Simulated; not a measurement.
# BaAlSiH: a listed cell, distorted in several ways, part 2 of 2

A set of self-consistent runs on BaAlSiH under further strains and shifts, swapped elements, distortions that keep the symmetry, to map its energy surface near the listed cell.

DFT PBE, scalar-relativistic, plane waves, PAW. The steps go on from the part before.

### Step 6. A change within a subgroup

What differs from the listed cell: strain xx, yy, zz, yz, xz, xy = -4.1, -3.3, -0.5, +4.0, +0.0, +0.0 %; atoms moved by 0.15 Å root mean square, at most 0.23 Å.

input.yaml reads:

```yaml
crystal:
  lattice:
    - [4.1576077489, 0.0, 0.0]
    - [-2.0788038745, 3.628445279, 0.1501420455]
    - [0.0, 0.21050208, 5.23623924]
  atoms:
    - { symbol: Ba, position: [-0.0217839435, -0.0435678869, -0.0133721199] }
    - { symbol: Al, position: [0.6616927983, 0.3233855867, 0.4630738238] }
    - { symbol: Si, position: [0.32967964, 0.65935929, 0.5494510622] }
    - { symbol: H, position: [0.6970781751, 0.3941563403, 0.1437482339] }
basis:
  ecutwfc: 420
kpoints:
  mp_grid: { grid: [9, 9, 8] }
hamiltonian:
  xc: pbe
scf:
  occupations: { method: gaussian, width: 0.05 }
output:
  forces: true
  stress: true
  eigenvalues: true
  populations: true
```

Launch:

```
$ dft run input.yaml --threads 1 --pin off --max-ram 1331MiB --backend cpu --events-out ev --progress --plain --runs-dir out
```

Output, shortened:

```text
Warning: RAYON_NUM_THREADS=1 ignored (pool sized by the plan → 1); use --threads N
[...]
Pseudopotentials: kind: paw
Pseudopotential: Ba, paw, valence charge 10, recommended cutoff 420 eV (normal), Ba.paw
Pseudopotential: Al, paw, valence charge 3, recommended cutoff 420 eV (normal), Al.paw
Pseudopotential: Si, paw, valence charge 4, recommended cutoff 420 eV (normal), Si.paw
Pseudopotential: H, paw, valence charge 1, recommended cutoff 420 eV (normal), H.paw
Functional definition: PBE
[...]
Crystal: 4 atoms, lattice volume = 78.861 Å³
Basis set: ecut = 420 eV, 1527 PW (Γ), exchange–correlation on 60×60×72 points (8 copies of the dense FFT grid, shifted against one another)
Bands: 13, of which v1, the nominal top of the filled ones, is band 9 counted from 1 (8 counted from 0)
Symmetry: 2 space group operations
Space group: Cm (ITA 8), of the structure as read, at distance tolerance 4.3e-5 Å
[...]
SCF converged after 6 iterations
Free energy (F): -7140.065870 eV
[...]
E sigma→0 (E₀):  -7140.065870 eV
Fermi energy:    7.854847 eV
[...]
--- Forces (eV/Å), atoms counted from 1 ---
  atom   1  Ba    -0.00000000     1.64907082    -0.05921549
  atom   2  Al    -0.00000000     0.06600353     0.17688683
  atom   3  Si     0.00000000    -0.23102629    -0.09483723
  atom   4  H      0.00000000    -1.48404889    -0.02281072
[...]
--- Stress (GPa, compression-positive) ---
        4.257203      -0.000000       0.000000
       -0.000000      12.438226      -5.062491
        0.000000      -5.062497       3.918563
  P = ⅓ Tr σ = 6.8713 GPa (68.713 kbar)
--- Band table (eV; the first three rows and the last of 185) ---
  k-point 0: bands = ["-19.4645", "-4.9942", "-4.5158", "-4.4212", "-1.3610", "3.5810", "6.6478", "7.1860", "7.3927", "9.3634", "10.7283", "10.9975", "11.4195"]
[...]
--- Löwdin populations: 4 sites ---
  site symbol       q [e]
     0     Ba      8.2189
     1     Al      3.1322
     2     Si      4.9126
     3      H      1.3811
  spilling = 0.019729 (of n_electrons = 18.000000)
```

Wall time 29 s (1 thread of an Arm CPU, shared host); peak memory 0.5 GiB.

Per atom:

| atom | Löwdin electrons |
| --- | --- |
| Ba1 | 8.22 |
| Al2 | 3.13 |
| Si3 | 4.91 |
| H4 | 1.38 |

The Löwdin counts miss 0.36 of the 18 electrons, which the atomic orbitals do not span, so they are no charges.

### Step 7. A distortion of lower symmetry

Against the listed cell: strain xx, yy, zz, yz, xz, xy = -5.1, -1.0, -5.1, -3.5, -6.0, -3.6 %; atoms moved by 0.15 Å root mean square, at most 0.19 Å.

input.yaml reads:

```yaml
crystal:
  lattice:
    - [4.1121417023, -0.1564656135, -0.2600536512]
    - [-2.1915740472, 3.7959375318, 3.8142e-06]
    - [-0.31575312, -0.1822948013, 4.9958984902]
  atoms:
    - { symbol: Ba, position: [-0.0157419479, -0.007870974, -0.018471326] }
    - { symbol: Al, position: [0.655850118, 0.327925054, 0.4774298614] }
    - { symbol: Si, position: [0.3246815271, 0.6623407686, 0.5762218542] }
    - { symbol: H, position: [0.7018769728, 0.3509384814, 0.1077206103] }
basis:
  ecutwfc: 420
kpoints:
  mp_grid: { grid: [9, 9, 8] }
hamiltonian:
  xc: pbe
scf:
  occupations: { method: gaussian, width: 0.05 }
output:
  forces: true
  stress: true
  eigenvalues: true
```

Launch:

```
$ dft run input.yaml --threads 1 --pin off --max-ram 1331MiB --backend cpu --events-out ev --progress --plain --runs-dir out
```

Output, shortened:

```text
Warning: 1 symmetry operations that the atoms keep within the bar at which the run's group was sought (crystal.symmetry.tolerance 1.0e-5, or twice it) were not taken beside the 1 unitary ones that the detection took (of a slab, those that keep its plane). If the more symmetric cell is [...]
Warning: RAYON_NUM_THREADS=1 ignored (pool sized by the plan → 1); use --threads N
[...]
Pseudopotentials: kind: paw
Pseudopotential: Ba, paw, valence charge 10, recommended cutoff 420 eV (normal), Ba.paw
Pseudopotential: Al, paw, valence charge 3, recommended cutoff 420 eV (normal), Al.paw
Pseudopotential: Si, paw, valence charge 4, recommended cutoff 420 eV (normal), Si.paw
Pseudopotential: H, paw, valence charge 1, recommended cutoff 420 eV (normal), H.paw
Functional definition: PBE
[...]
Crystal: 4 atoms, lattice volume = 75.854 Å³
Basis set: ecut = 420 eV, 1477 PW (Γ), exchange–correlation on 60×60×72 points (8 copies of the dense FFT grid, shifted against one another)
[...]
SCF iter   1: F=—  HF=-7139.492008 eV  |F-HF|=—  |Δ(HF+E_count)|=         —  Δρ=2.36e-3  dr2=6.01e-3  ethr=1.77e-3  ⟨swp⟩=7.2  Hψ=31574  notcnv=0
[...]
SCF iter   6: F=-7139.490337 eV  HF=-7139.490337 eV  |F-HF|=1.55e-11  |Δ(HF+E_count)|=   7.76e-8  Δρ=7.02e-6  dr2=7.29e-8  ethr=5.56e-10  ⟨swp⟩=6.3  Hψ=23113  notcnv=0
[...]
SCF converged after 6 iterations
Free energy (F): -7139.490337 eV
[...]
E sigma→0 (E₀):  -7139.490180 eV
Entropy (-TS):   -0.000314 eV (-0.078 meV/atom)
Fermi energy:    8.239991 eV
[...]
--- Forces (eV/Å), atoms counted from 1 ---
  atom   1  Ba     0.73335431     0.42338329     1.36942770
  atom   2  Al    -0.72644057    -0.41940652    -0.68986516
  atom   3  Si     0.34503449     0.19921275    -1.20985741
  atom   4  H     -0.35193442    -0.20318140     0.53041605
[...]
--- Stress (GPa, compression-positive) ---
       15.696003       9.184164      11.317252
        9.184164       5.090534       6.534016
       11.317251       6.534014       7.028373
  P = ⅓ Tr σ = 9.2716 GPa (92.716 kbar)
--- Band table (eV; the first three rows and the last of 325) ---
  k-point 0: bands = ["-18.7759", "-4.4657", "-3.8147", "-3.7707", "-0.9862", "4.4265", "6.8673", "7.2059", "7.4414", "9.5949", "10.6270", "11.5891", "11.6499"]
[...]
```

It took 38 s on 1 thread of an Arm CPU, shared host; peak memory 0.64 GiB.

Sizes of the forces (eV/Å): Ba1 1.61, Al2 1.09, Si3 1.27, H4 0.67.

### Step 8. One element swapped, cell strained: Ba → Be, first probe

What differs from the listed cell: Be takes all sites of Ba, and lengths are scaled by 0.851 as a first guess of the size; strain xx, yy, zz, yz, xz, xy = +3.7, +3.7, +0.7, +0.0, +0.0, +0.0 %; atoms moved by 0.25 Å root mean square, at most 0.43 Å.

input.yaml reads:

```yaml
crystal:
  lattice:
    - [3.8225252281, 0.0, 0.0]
    - [-1.9112626141, 3.3104039541, 0.0]
    - [0.0, 0.0, 4.5069568316]
  atoms:
    - { symbol: Be, position: [0.0, 0.0, 0.01770167] }
    - { symbol: Al, position: [0.66666667, 0.33333333, 0.3844162885] }
    - { symbol: Si, position: [0.33333333, 0.66666667, 0.5647388576] }
    - { symbol: H, position: [0.66666667, 0.33333333, 0.176044184] }
basis:
  ecutwfc: 420
kpoints:
  mp_grid: { grid: [6, 6, 4] }
hamiltonian:
  xc: pbe
scf:
  occupations: { method: gaussian, width: 0.1 }
output:
  forces: true
  stress: true
  eigenvalues: true
```

Launch:

```
$ dft run input.yaml --threads 1 --pin off --max-ram 1331MiB --backend cpu --events-out ev --progress --plain --runs-dir out
```

Output, shortened:

```text
Warning: RAYON_NUM_THREADS=1 ignored (pool sized by the plan → 1); use --threads N
[...]
Pseudopotentials: kind: paw
Pseudopotential: Be, paw, valence charge 2, recommended cutoff 420 eV (normal), Be.paw
Pseudopotential: Al, paw, valence charge 3, recommended cutoff 420 eV (normal), Al.paw
Pseudopotential: Si, paw, valence charge 4, recommended cutoff 420 eV (normal), Si.paw
Pseudopotential: H, paw, valence charge 1, recommended cutoff 420 eV (normal), H.paw
Functional definition: PBE
[...]
Crystal: 4 atoms, lattice volume = 57.031 Å³
Basis set: ecut = 420 eV, 1131 PW (Γ), exchange–correlation on 54×54×64 points (8 copies of the dense FFT grid, shifted against one another)
Bands: 9, of which v1, the nominal top of the filled ones, is band 5 counted from 1 (4 counted from 0)
Symmetry: 6 space group operations
Space group: P3m1 (ITA 156), of the structure as read, at distance tolerance 3.8e-5 Å
[...]
SCF iter   6: F=-1270.460678 eV  HF=-1270.460678 eV  |F-HF|=4.53e-8  |Δ(HF+E_count)|=   6.65e-7  Δρ=1.20e-5  dr2=5.10e-8  ethr=1.00e-9  ⟨swp⟩=7.3  Hψ=1375  notcnv=0
[...]
SCF converged after 6 iterations
Free energy (F): -1270.460678 eV
[...]
E sigma→0 (E₀):  -1270.458502 eV
Entropy (-TS):   -0.004352 eV (-1.088 meV/atom)
Fermi energy:    4.858068 eV
[...]
--- Forces (eV/Å), atoms counted from 1 ---
  atom   1  Be     0.00000000     0.00000000    -0.43707183
  atom   2  Al     0.00000000    -0.00000000    37.35681879
  atom   3  Si     0.00000000    -0.00000000     2.18355848
  atom   4  H     -0.00000000     0.00000000   -39.10339808
[...]
--- Stress (GPa, compression-positive) ---
        3.890346      -0.000000      -0.000000
       -0.000000       3.890346      -0.000000
       -0.000000      -0.000000      94.879459
  P = ⅓ Tr σ = 34.2201 GPa (342.201 kbar)
--- Band table (eV; the first three rows and the last of 24) ---
  k-point 0: bands = ["-5.8368", "-0.4834", "2.7046", "5.4294", "5.4294", "6.5958", "7.2205", "7.2205", "9.5243"]
[...]
```

Wall time 1.8 s (1 thread of an Arm CPU, shared host); peak memory 0.29 GiB.

### Step 9. Summary of results

What follows sums up all 2 parts.

| step | case | energy (meV/atom) | pressure (GPa) | largest force (eV/Å) | gap on the mesh (eV) |
| --- | --- | --- | --- | --- | --- |
| 2 | a change within the space group | +0.0 | 8.2 | 1.63 | 0.91 |
| 4 | a change within the space group | +60.0 | -6.4 | 0.83 | 0.37 |
| 6 | a change within a subgroup | +43.9 | 6.9 | 1.65 | 0.42 |
| 7 | a distortion of lower symmetry | +187.9 | 9.3 | 1.61 | 0.00 |

Energies are counted from step 2, with the smearing taken to zero. A gap of 0.00 means none on the mesh at this level.

In words: Among the distorted cells of the listed formula and level the largest force, 1.65 eV/Å, acts on Ba1 in step 6. The pressure is 9.3 GPa in the smallest cell and -6.4 GPa in the largest; between them shape and moved atoms count too. Among the distorted cells of the listed formula and level the gap runs from none (metal) to 0.91 eV.

The gaps are Kohn-Sham values of a semilocal functional, not quasiparticle or optical gaps. Such gaps usually fall short of the measured ones.
